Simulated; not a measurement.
# Fe3W (Pm-3m): scan of the energy under strain, by script

What does a strain cost in Fe3W (Pm-3m)? Wanted for Fe3W (Pm-3m): a scan of the energy under strain.

Program: an electronic-structure code through its Python package. Level of theory: DFT r2SCAN, plane waves, PAW. These are calculated values, not measurements.

### Step 1. The system

The structure is cubic, space group Pm-3m (No. 221). Conventional cell: a = 3.634 Å, b = 3.634 Å, c = 3.634 Å, α = 90.00°, β = 90.00°, γ = 90.00°. Fe (site symmetry 4/mmm) is surrounded by 8 Fe at 2.57 Å and 4 W at 2.57 Å. Around W (site symmetry m-3m) lie 12 Fe at 2.57 Å.

The script holds or builds the structure itself.

### Step 2. Script

File run_strain.py:

```python
# -*- coding: utf-8 -*-
import dft as az
import numpy as np
from tabulate import tabulate

FUNCTIONAL = 'r2scan'
ECUT = 520
KGRID = (10, 10, 10)

VECTORS = np.array([
    [3.633582, 0.0, 0.0],
    [0.0, 3.633582, 0.0],
    [0.0, 0.0, 3.633582],
])
SITES = [
    ('Fe', [0.0, 0.5, 0.5], 2.4),
    ('Fe', [0.5, 0.0, 0.5], 2.4),
    ('Fe', [0.5, 0.5, 0.0], 2.4),
    ('W', [0.0, 0.0, 0.0], 0.0),
]


def make_crystal(cell):
    crystal = az.Crystal(lattice=az.Lattice.of(cell))
    for symbol, position, moment in SITES:
        crystal = crystal.atom(symbol, position, moment=moment or None)
    return crystal

values = np.linspace(-0.05, 0.05, 5)
energies = []
for d in values:
    strain = d / 2 * (np.ones((3, 3)) - np.eye(3))
    cell = VECTORS @ (np.eye(3) + strain)
    job = (
        make_crystal(cell).calculation()
        .functional(FUNCTIONAL)
        .occupations(az.OccupationsMethod.FERMI_DIRAC)
        .spin('collinear')
        .basis(ECUT)
        .kpoints(*KGRID)
        .stress()
    )
    rep = job.run(threads=1).report
    energies.append(rep['free_energy_ev'] / len(SITES))
    s = rep['stress_gpa']
    print(f'd = {d:+.4f}  stress xx yy zz xy (GPa, compression positive): {s[0][0]:8.3f} {s[1][1]:8.3f} {s[2][2]:8.3f} {s[0][1]:8.3f}')
energies = np.array(energies)

print(tabulate(zip(values, 1000 * (energies - energies.min())), headers=['strain', 'dE (meV/atom)'], floatfmt='.3f'))
curvature = 2 * np.polyfit(values, energies, 3)[1]
volume = abs(np.linalg.det(VECTORS)) / len(SITES)
print(f'd2E/dd2 over the volume: {curvature / volume * 160.21766:.1f} GPa')
```

### Step 3. The input behind the calls

The engine receives this input (first run):

```yaml
crystal:
  lattice:
    - [3.633582, -0.09083955, -0.09083955]
    - [-0.09083955, 3.633582, -0.09083955]
    - [-0.09083955, -0.09083955, 3.633582]
  atoms:
    - { symbol: Fe, position: [0.0, 0.5, 0.5], spin: 2.4 }
    - { symbol: Fe, position: [0.5, 0.0, 0.5], spin: 2.4 }
    - { symbol: Fe, position: [0.5, 0.5, 0.0], spin: 2.4 }
    - { symbol: W, position: [0.0, 0.0, 0.0] }
basis:
  ecutwfc: 520.0
kpoints:
  mp_grid:
    grid: [10, 10, 10]
hamiltonian:
  xc: r2scan
magnetization:
  spin_polarized: true
scf:
  occupations:
    method: fermi_dirac
output:
  stress: true
```

### Step 4. The run

Started as:

```bash
> python run_strain.py
```

What it wrote:

```text
d = -0.0500  stress xx yy zz xy (GPa, compression positive):    2.754    2.754    2.754    5.383
d = -0.0250  stress xx yy zz xy (GPa, compression positive):    0.350    0.350    0.350    3.290
d = +0.0000  stress xx yy zz xy (GPa, compression positive):   -0.332   -0.332   -0.332   -0.000
d = +0.0250  stress xx yy zz xy (GPa, compression positive):    0.370    0.370    0.370   -3.478
d = +0.0500  stress xx yy zz xy (GPa, compression positive):    2.843    2.843    2.843   -6.304
  strain    dE (meV/atom)
--------  ---------------
  -0.050           35.589
  -0.025            9.581
   0.000            0.000
   0.025            9.754
   0.050           37.422
d2E/dd2 over the volume: 386.8 GPa
```

Run time: 12 min. Hardware: 1 thread of Arm Neoverse V1, shared host; peak memory 0.91 GiB.

### Step 5. What changed from run to run

The engine's inputs for some of the other runs:

Run 2, against run 1:

```diff
@@ -3,3 +3,3 @@
-    - [3.633582, -0.09083955, -0.09083955]
-    - [-0.09083955, 3.633582, -0.09083955]
-    - [-0.09083955, -0.09083955, 3.633582]
+    - [3.633582, -0.045419775, -0.045419775]
+    - [-0.045419775, 3.633582, -0.045419775]
+    - [-0.045419775, -0.045419775, 3.633582]
```

Run 4, against run 1:

```diff
@@ -3,3 +3,3 @@
-    - [3.633582, -0.09083955, -0.09083955]
-    - [-0.09083955, 3.633582, -0.09083955]
-    - [-0.09083955, -0.09083955, 3.633582]
+    - [3.633582, 0.045419775000000016, 0.045419775000000016]
+    - [0.045419775000000016, 3.633582, 0.045419775000000016]
+    - [0.045419775000000016, 0.045419775000000016, 3.633582]
```

Run 5, against run 1:

```diff
@@ -3,3 +3,3 @@
-    - [3.633582, -0.09083955, -0.09083955]
-    - [-0.09083955, 3.633582, -0.09083955]
-    - [-0.09083955, -0.09083955, 3.633582]
+    - [3.633582, 0.09083955, 0.09083955]
+    - [0.09083955, 3.633582, 0.09083955]
+    - [0.09083955, 0.09083955, 3.633582]
```

### Step 6. What each run gave

One row for each of the 5 runs:

| run | strain | energy from run 3 (meV/atom) | pressure (GPa) | moment (μB/cell) | SCF cycles | CPU time (s) |
| --- | --- | --- | --- | --- | --- | --- |
| 1 | -0.050 | 35.59 | 2.75 | 4.15 | 21 | 180 |
| 2 | -0.025 | 9.58 | 0.35 | 3.97 | 18 | 160 |
| 3 | 0.000 | 0.00 | -0.33 | 3.94 | 18 | 77 |
| 4 | 0.025 | 9.75 | 0.37 | 3.97 | 18 | 150 |
| 5 | 0.050 | 37.42 | 2.84 | 4.14 | 21 | 170 |

Energies are free energies F = E - TS of the smeared occupations. 

### Step 7. Outcome

```
                  quantity           value
curvature under the strain       386.8 GPa
             runs compared               5
           range of energy  37.42 meV/atom
      lowest point, strain           0.000
```

In words: Against the unstrained cell the energy per atom changes by +35.59 meV at one end of the scan and +37.42 meV at the other, and its second derivative over the volume is 386.8 GPa. The magnetic order follows from the starting moments and needn't be the lowest. The curvature belongs to this strain pattern and to the cell's stress; it equals a single elastic constant only for simple patterns. In a metal a curvature from energy changes of a few meV or less hangs on mesh and smearing, in size and even in sign. Spin-orbit coupling, which matters for elements this heavy, is left out. r2SCAN tends to overestimate the moments of itinerant magnets. This cell is a computed structure, which may not be the phase found in nature. The ions keep their fractional positions (clamped ions).
